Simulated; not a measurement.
## VClO under changes of volume

One of the cells (16.445 Å³/atom); the others are scaled copies at fixed shape and fractional positions:

```
CELL_PARAMETERS angstrom
3.30000 0.00000 0.00000
0.00000 3.78000 0.00000
0.00000 0.00000 7.91000
ATOMIC_POSITIONS crystal
V 0.50000 0.00000 0.88520
V 0.00000 0.50000 0.11480
Cl 0.00000 0.00000 0.67210
Cl 0.50000 0.50000 0.32790
O 0.00000 0.00000 0.04580
O 0.50000 0.50000 0.95420
```

| Item | Value |
| --- | --- |
| Program | unnamed code |
| Functional | LDA |
| Potentials or basis | built-in PAW |
| Cutoff | 420 eV (not typed: the program's choice for these potentials) |
| k mesh | 7 × 6 × 3 |
| Occupations | fermi-dirac, width 0.05 eV |
| Spin | collinear spin, ferromagnetic start |
| Starting moments | [2.0, 2.0, 0.0, 0.0, 0.0, 0.0] μB |

```tsv
volume (Å³/atom)	energy over the lowest point (meV/atom)	pressure (GPa)	largest force (eV/Å)
15.458	0.00	0.4	0.266
15.787	1.98	-2.2	0.367
16.116	?	?	?
16.445	20.97	-6.7	0.541
16.774	36.84	-8.6	0.631
17.103	56.45	-10.3	0.787
17.432	79.26	-11.8	0.932
```

Task: What does the run at 16.116 Å³/atom give?

Result: Energy over the lowest point 9.15 meV/atom; pressure -4.6 GPa; largest force 0.458 eV/Å.

Worked out: A Birch-Murnaghan fit of order 3 (a polynomial in V^(-2/3)) to the other rows has its minimum at 15.50 Å³/atom with B0 = V·E''(V) = 131 GPa and B' = 4.5 at fixed shape and positions, which overstates the stiffness. It gives 9.16 meV/atom at 16.116 Å³/atom, against the run's 9.15, and -dE/dV = -4.7 GPa, against -4.6.

Energies are extrapolated to zero smearing.

Caveats: the PAW data sets come from PBE, with cores solved anew for the run's functional, which leaves a small shift of forces and pressure.

Timing: 7 timed runs behind this (LDA single point; inputs of 6 atoms) needed 14 to 18 s of wall time each (median 15 s), on one thread of Intel Xeon at 2.3 GHz. Launch command: `dft run input.yaml --threads 1 --pin off --max-ram 3584MiB --backend cpu --events-out ev --progress --plain --runs-dir out`. The hosts were shared with other jobs. The program was a development build.
